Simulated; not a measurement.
This script for a short molecular-dynamics run of ScHO₂, space group P6_3/mmc with the program, Python API holds a mistake.

`scho2.cif`
```cif
data_ScHO2
_cell_length_a 3.233532
_cell_length_b 3.233532
_cell_length_c 9.062126
_cell_angle_alpha 90.00000
_cell_angle_beta 90.00000
_cell_angle_gamma 120.00000
_symmetry_space_group_name_H-M 'P 1'
_symmetry_Int_Tables_number 1
loop_
_symmetry_equiv_pos_as_xyz
'x, y, z'
loop_
_atom_site_label
_atom_site_type_symbol
_atom_site_fract_x
_atom_site_fract_y
_atom_site_fract_z
Sc1 Sc    0.000000    0.000000    0.500000
Sc2 Sc    0.000000    0.000000    0.000000
H3 H    0.666667    0.333333    0.750000
H4 H    0.333333    0.666667    0.250000
O5 O    0.666667    0.333333    0.615588
O6 O    0.666667    0.333333    0.884412
O7 O    0.333333    0.666667    0.115588
O8 O    0.333333    0.666667    0.384412
```

`scho2.py`
```python
"""A few tens of MD steps for ScHO2."""

import json

import dft as az
from ase.io import read
import numpy as np

atoms = read("scho2.cif")
scho2 = az.Crystal.from_ase(atoms)

# a small cell and a short run: a test of the set-up, no statistics
job = scho2.calculation()
job = job.functional("pbesol")
job = job.pseudopotentials("paw")
job = job.basis(450)
job = job.kpoints(3, 3, 1, center="gamma")
job = job.occupations("Fermi-Dirac")
job = job.md(az.Ensemble.NVT_LANGEVIN, timestep=0.5, steps=15, temperature=1200, friction=0.01, initial_velocities="maxwell_boltzmann", seed=358, nsteps=10)
done = job.run(events_out="events.ndjson")
with open("events.ndjson") as stream:
    events = [json.loads(line) for line in stream]
steps = [e["data"] for e in events if e["event"] == "md_step"]
r = done.report

for s in steps[::1]:
    print("%3d %7.1f fs  total %.4f eV  T %6.1f K" % (s["step"], s["time_fs"], s["lagrangian_ev"] + s["e_kin_ev"], s["temperature_k"]))

temperature = np.array([s["temperature_k"] for s in steps])
print(f"mean temperature of the second half {temperature[len(steps) // 2 :].mean():.1f} K")

print("last positions (A) and velocities (A/fs)")
for site, xyz, vel in zip(done.lattice.sites, steps[-1]["positions_ang"], steps[-1]["velocities_ang_fs"]):
    print(f"{site.symbol:2s}", " ".join(f"{v:8.4f}" for v in xyz), " ", " ".join(f"{v:9.5f}" for v in vel))

with open("trajectory.xyz", "w") as handle:
    for s in steps[::5]:
        handle.write(f"{len(s['positions_ang'])}\nt = {s['time_fs']} fs\n")
        for site, xyz in zip(done.lattice.sites, s["positions_ang"]):
            handle.write("{} {:.4f} {:.4f} {:.4f}\n".format(site.symbol, *xyz))
```

`python scho2.py` gives:
```text
Traceback (most recent call last):
  File "scho2.py", line 19, in <module>
    job = job.md(az.Ensemble.NVT_LANGEVIN, timestep=0.5, steps=15, temperature=1200, friction=0.01, initial_velocities="maxwell_boltzmann", seed=358, nsteps=10)
TypeError: MdStep.md() got an unexpected keyword argument 'nsteps'. Did you mean 'steps'?
```

What is wrong, and how is it mended?

The correction:

```diff
--- before
+++ after
@@ -18,3 +18,3 @@
 job = job.occupations("Fermi-Dirac")
-job = job.md(az.Ensemble.NVT_LANGEVIN, timestep=0.5, steps=15, temperature=1200, friction=0.01, initial_velocities="maxwell_boltzmann", seed=358, nsteps=10)
+job = job.md(az.Ensemble.NVT_LANGEVIN, timestep=0.5, steps=15, temperature=1200, friction=0.01, initial_velocities="maxwell_boltzmann", seed=358)
 done = job.run(events_out="events.ndjson")
```

After the fix:

Output of `python scho2.py`:
```text
DeckWarning: md: disabling space-group detection — thermal motion breaks the input geometry's symmetry, so no spatial operation reduces the k-mesh or symmetrises the density; time reversal is kept, so that k and −k are solved as one point where they differ [...]
  0     0.0 fs  total -6507.1234 eV  T 1050.0 K
  1     0.5 fs  total -6507.1480 eV  T 1021.6 K
  2     1.0 fs  total -6507.2045 eV  T  954.8 K
  3     1.5 fs  total -6507.1960 eV  T  944.6 K
  4     2.0 fs  total -6507.2323 eV  T  886.6 K
  5     2.5 fs  total -6507.2289 eV  T  864.5 K
  6     3.0 fs  total -6507.2626 eV  T  804.9 K
  7     3.5 fs  total -6507.2483 eV  T  790.7 K
  8     4.0 fs  total -6507.2749 eV  T  739.8 K
  9     4.5 fs  total -6507.3016 eV  T  692.1 K
 10     5.0 fs  total -6507.2734 eV  T  700.6 K
 11     5.5 fs  total -6507.3269 eV  T  634.0 K
 12     6.0 fs  total -6507.2484 eV  T  697.1 K
 13     6.5 fs  total -6507.1792 eV  T  751.9 K
 14     7.0 fs  total -6507.1817 eV  T  737.3 K
 15     7.5 fs  total -6507.1732 eV  T  729.2 K
mean temperature of the second half 710.2 K
last positions (A) and velocities (A/fs)
Sc   0.0220   0.0150   4.4773     0.00151   0.00366  -0.00615
Sc  -0.0237   0.0154   0.0287    -0.00129   0.00169   0.00242
H    1.4608   0.8353   6.7140    -0.00441  -0.01214   0.00118
H   -0.0591   1.7939   2.0973     0.00593   0.01995  -0.04215
O    1.5532   0.8903   5.6380    -0.00963  -0.00670   0.00593
O    1.6318   0.8156   8.0017    -0.00045  -0.01678   0.00076
O    0.0396   1.8908   1.0329     0.00573   0.00369   0.00062
O    0.0352   1.9328   3.5029     0.00644   0.00481   0.00373
```
(Warnings from the package without file and line, shortened.)

It writes `trajectory.xyz`:
```text
8
t = 0.0 fs
Sc 0.0000 0.0000 4.5311
Sc 0.0000 0.0000 0.0000
H 1.6168 0.9334 6.7966
H -0.0000 1.8669 2.2655
O 1.6168 0.9334 5.5785
O 1.6168 0.9334 8.0147
O -0.0000 1.8669 1.0475
O -0.0000 1.8669 3.4836
8
t = 2.5 fs
Sc 0.0108 0.0031 4.5132
Sc -0.0114 0.0047 0.0129
H 1.5221 0.9114 6.7471
H -0.0385 1.7963 2.2487
O 1.5929 0.9194 5.6038
O 1.6244 0.8950 8.0081
O 0.0106 1.8727 1.0358
O 0.0112 1.8911 3.4898
8
t = 5.0 fs
Sc 0.0175 0.0086 4.4938
Sc -0.0198 0.0100 0.0206
H 1.4704 0.8740 6.7157
H -0.0603 1.7748 2.1942
O 1.5757 0.9065 5.6248
O 1.6306 0.8569 8.0018
O 0.0248 1.8816 1.0325
O 0.0213 1.9172 3.4950
8
t = 7.5 fs
Sc 0.0220 0.0150 4.4773
Sc -0.0237 0.0154 0.0287
H 1.4608 0.8353 6.7140
H -0.0591 1.7939 2.0973
O 1.5532 0.8903 5.6380
O 1.6318 0.8156 8.0017
O 0.0396 1.8908 1.0329
O 0.0352 1.9328 3.5029
```

Caveats:
- Total energies depend on the potentials; only differences at equal settings carry meaning. A total without «per atom» is that of the whole cell that was run.
- The run is spin-unpolarised.
- Energy and stress may still move on a finer k-point mesh.
- The structure comes from a database of computed cells and needn't be a stable or known phase.
- A small cell, a coarse mesh and a very short run: it shows the set-up and gives no equilibrium averages.
- It ran for 22 s on 1 thread of Arm Neoverse V1 (shared host), peak memory 0.43 GiB.
